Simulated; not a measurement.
**Molecular dynamics of Rb₃Be₄P₄O₁₆, charge -1**

Input:

```yaml
accuracy: low
crystal:
  lattice:
    - [8.649972, 0.0, 0.0]
    - [0.0, 8.739072, 0.0]
    - [0.0, 0.0, 5.06247]
  atoms:
    - { symbol: Rb, position: [0.999496, 0.292127, 0.505241] }
    - { symbol: Rb, position: [0.499496, 0.207873, 0.505241] }
    - { symbol: Rb, position: [0.500504, 0.792127, 0.005241] }
    - { symbol: Be, position: [0.322319, 0.407109, 0.000831] }
    - { symbol: Be, position: [0.677681, 0.592891, 0.500831] }
    - { symbol: Be, position: [0.822319, 0.092891, 0.000831] }
    - { symbol: Be, position: [0.177681, 0.907109, 0.500831] }
    - { symbol: P, position: [0.186323, 0.080252, 0.999847] }
    - { symbol: P, position: [0.813677, 0.919748, 0.499847] }
    - { symbol: P, position: [0.686323, 0.419748, 0.999847] }
    - { symbol: P, position: [0.313677, 0.580252, 0.499847] }
    - { symbol: O, position: [0.260922, 0.458836, 0.293904] }
    - { symbol: O, position: [0.739078, 0.541164, 0.793904] }
    - { symbol: O, position: [0.760922, 0.041164, 0.293904] }
    - { symbol: O, position: [0.239078, 0.958836, 0.793904] }
    - { symbol: O, position: [0.01011, 0.09773, 0.996077] }
    - { symbol: O, position: [0.98989, 0.90227, 0.496077] }
    - { symbol: O, position: [0.51011, 0.40227, 0.996077] }
    - { symbol: O, position: [0.48989, 0.59773, 0.496077] }
    - { symbol: O, position: [0.242925, 0.028251, 0.276856] }
    - { symbol: O, position: [0.757075, 0.971749, 0.776856] }
    - { symbol: O, position: [0.742925, 0.471749, 0.276856] }
    - { symbol: O, position: [0.257075, 0.528251, 0.776856] }
    - { symbol: O, position: [0.239093, 0.735281, 0.428744] }
    - { symbol: O, position: [0.760907, 0.264719, 0.928744] }
    - { symbol: O, position: [0.739093, 0.764719, 0.428744] }
    - { symbol: O, position: [0.260907, 0.235281, 0.928744] }
total_charge: -1
basis:
  ecutwfc: 420.0
kpoints:
  mp_grid: { grid: [1, 1, 2] }
hamiltonian:
  xc: pbe
scf:
  occupations: { method: fermi_dirac, width: 0.05 }
  lower_state_search: "off"
md:
  timestep: 1
  n_steps: 130
  ensemble: nvt_nose_hoover
  temperature: 1200.0
  initial_velocities: maxwell_boltzmann
  seed: 222525
  nose_hoover: { tau: 200.0, chain_length: 3 }
```

Command:

```bash
$ dft run input.yaml --threads 1 --pin off --max-ram 3072MiB --backend cpu --events-out ev --progress --plain --runs-dir out
```

It starts from an unrelaxed structure (largest force component 1.22 eV/Å).

Output, in part (step lines):

```
md step     0: t =     0.00 fs  T =  1200.0 K  F+E_penalty+E_count = -22296.55231131 eV  E_kin = 4.032912 eV  conserved = -22292.51939934 eV  (9 SCF iters)
md step     1: t =     1.00 fs  T =  1199.7 K  F+E_penalty+E_count = -22296.55155180 eV  E_kin = 4.032070 eV  conserved = -22292.51948155 eV  (9 SCF iters)
md step     2: t =     2.00 fs  T =  1170.9 K  F+E_penalty+E_count = -22296.45388784 eV  E_kin = 3.935065 eV  conserved = -22292.51882301 eV  (9 SCF iters)
md step     3: t =     3.00 fs  T =  1116.7 K  F+E_penalty+E_count = -22296.27036876 eV  E_kin = 3.752930 eV  conserved = -22292.51744486 eV  (9 SCF iters)
md step     4: t =     4.00 fs  T =  1043.7 K  F+E_penalty+E_count = -22296.02327212 eV  E_kin = 3.507776 eV  conserved = -22292.51552050 eV  (9 SCF iters)
md step     5: t =     5.00 fs  T =   961.0 K  F+E_penalty+E_count = -22295.74319132 eV  E_kin = 3.229857 eV  conserved = -22292.51339762 eV  (5 SCF iters)
md step     6: t =     6.00 fs  T =   878.4 K  F+E_penalty+E_count = -22295.46354101 eV  E_kin = 2.952137 eV  conserved = -22292.51153360 eV  (3 SCF iters)
md step     7: t =     7.00 fs  T =   804.4 K  F+E_penalty+E_count = -22295.21352768 eV  E_kin = 2.703417 eV  conserved = -22292.51033922 eV  (3 SCF iters)
[... lines left out ...]
md step   130: t =   130.00 fs  T =   676.4 K  F+E_penalty+E_count = -22294.38081732 eV  E_kin = 2.273163 eV  conserved = -22292.51163377 eV  (8 SCF iters)
```

The steps, from the saved trajectory:

```json
{"time (fs)": "0.0", "T (K)": "1200", "potential energy less start (eV)": "0.000", "conserved less start (meV/atom)": "0.00"}
{"time (fs)": "4.0", "T (K)": "1044", "potential energy less start (eV)": "0.529", "conserved less start (meV/atom)": "0.14"}
{"time (fs)": "8.0", "T (K)": "745", "potential energy less start (eV)": "1.540", "conserved less start (meV/atom)": "0.35"}
{"time (fs)": "12.0", "T (K)": "636", "potential energy less start (eV)": "1.904", "conserved less start (meV/atom)": "0.24"}
{"time (fs)": "16.0", "T (K)": "587", "potential energy less start (eV)": "2.069", "conserved less start (meV/atom)": "0.23"}
{"time (fs)": "20.0", "T (K)": "542", "potential energy less start (eV)": "2.223", "conserved less start (meV/atom)": "0.24"}
{"time (fs)": "24.0", "T (K)": "519", "potential energy less start (eV)": "2.305", "conserved less start (meV/atom)": "0.27"}
{"time (fs)": "28.0", "T (K)": "570", "potential energy less start (eV)": "2.135", "conserved less start (meV/atom)": "0.24"}
{"time (fs)": "32.0", "T (K)": "636", "potential energy less start (eV)": "1.918", "conserved less start (meV/atom)": "0.16"}
{"time (fs)": "36.0", "T (K)": "608", "potential energy less start (eV)": "2.018", "conserved less start (meV/atom)": "0.23"}
{"time (fs)": "40.0", "T (K)": "593", "potential energy less start (eV)": "2.078", "conserved less start (meV/atom)": "0.25"}
{"time (fs)": "44.0", "T (K)": "631", "potential energy less start (eV)": "1.958", "conserved less start (meV/atom)": "0.24"}
{"time (fs)": "48.0", "T (K)": "690", "potential energy less start (eV)": "1.766", "conserved less start (meV/atom)": "0.21"}
{"time (fs)": "52.0", "T (K)": "699", "potential energy less start (eV)": "1.744", "conserved less start (meV/atom)": "0.16"}
{"time (fs)": "56.0", "T (K)": "593", "potential energy less start (eV)": "2.115", "conserved less start (meV/atom)": "0.25"}
{"time (fs)": "60.0", "T (K)": "516", "potential energy less start (eV)": "2.383", "conserved less start (meV/atom)": "0.32"}
{"time (fs)": "64.0", "T (K)": "594", "potential energy less start (eV)": "2.131", "conserved less start (meV/atom)": "0.25"}
{"time (fs)": "68.0", "T (K)": "703", "potential energy less start (eV)": "1.776", "conserved less start (meV/atom)": "0.16"}
{"time (fs)": "72.0", "T (K)": "678", "potential energy less start (eV)": "1.876", "conserved less start (meV/atom)": "0.21"}
{"time (fs)": "76.0", "T (K)": "586", "potential energy less start (eV)": "2.202", "conserved less start (meV/atom)": "0.29"}
{"time (fs)": "80.0", "T (K)": "571", "potential energy less start (eV)": "2.265", "conserved less start (meV/atom)": "0.26"}
{"time (fs)": "84.0", "T (K)": "596", "potential energy less start (eV)": "2.194", "conserved less start (meV/atom)": "0.19"}
{"time (fs)": "88.0", "T (K)": "540", "potential energy less start (eV)": "2.399", "conserved less start (meV/atom)": "0.22"}
{"time (fs)": "92.0", "T (K)": "469", "potential energy less start (eV)": "2.657", "conserved less start (meV/atom)": "0.32"}
{"time (fs)": "96.0", "T (K)": "530", "potential energy less start (eV)": "2.465", "conserved less start (meV/atom)": "0.26"}
{"time (fs)": "100.0", "T (K)": "629", "potential energy less start (eV)": "2.148", "conserved less start (meV/atom)": "0.18"}
{"time (fs)": "104.0", "T (K)": "629", "potential energy less start (eV)": "2.168", "conserved less start (meV/atom)": "0.23"}
{"time (fs)": "108.0", "T (K)": "588", "potential energy less start (eV)": "2.328", "conserved less start (meV/atom)": "0.29"}
{"time (fs)": "112.0", "T (K)": "620", "potential energy less start (eV)": "2.242", "conserved less start (meV/atom)": "0.28"}
{"time (fs)": "116.0", "T (K)": "713", "potential energy less start (eV)": "1.953", "conserved less start (meV/atom)": "0.22"}
{"time (fs)": "120.0", "T (K)": "755", "potential energy less start (eV)": "1.839", "conserved less start (meV/atom)": "0.21"}
{"time (fs)": "124.0", "T (K)": "713", "potential energy less start (eV)": "2.009", "conserved less start (meV/atom)": "0.25"}
{"time (fs)": "128.0", "T (K)": "666", "potential energy less start (eV)": "2.194", "conserved less start (meV/atom)": "0.31"}
```

The run went to its last step. The conserved energy stayed within 0.35 meV per atom of its start (net change 0.29 meV per atom), so the integration is sound. The mean temperature of the second half is 48 % below the set value. A run of 0.13 ps of so small a system gives no equilibrium averages. Limits of this set-up: coarse k mesh, low accuracy level, charged cell in a uniform background, uncorrected.

Mean squared displacements from the first frame to the last, about the centre of mass: Rb 0.09 Å², Be 0.06 Å², P 0.03 Å², O 0.06 Å².

Last frame:

```xyz
27
Lattice="8.6500 0.0000 0.0000 0.0000 8.7391 0.0000 0.0000 0.0000 5.0625" Properties=species:S:1:pos:R:3
Rb 8.806 2.798 2.193
Rb 4.176 1.854 2.645
Rb 4.383 6.825 0.123
Be 2.598 3.729 0.087
Be 5.894 5.116 2.817
Be 7.174 0.732 -0.254
Be 1.437 7.929 2.511
P 1.616 0.684 5.037
P 7.124 7.846 2.473
P 5.936 3.651 5.171
P 2.678 5.156 2.718
O 2.307 4.130 1.593
O 6.527 4.659 4.121
O 6.778 0.087 1.385
O 2.066 8.322 4.039
O 0.112 0.919 4.883
O 8.581 7.504 2.444
O 4.471 3.482 4.879
O 4.169 5.081 2.730
O 1.932 0.293 1.388
O 6.547 8.461 3.749
O 6.207 3.933 1.563
O 1.961 4.617 3.959
O 2.146 6.556 2.292
O 6.635 2.304 4.914
O 6.154 6.677 2.268
O 2.243 2.155 4.832
```

Time of the run: 8.1 min on 1 thread of Arm Neoverse V1, on a shared host, peak memory 0.64 GiB.
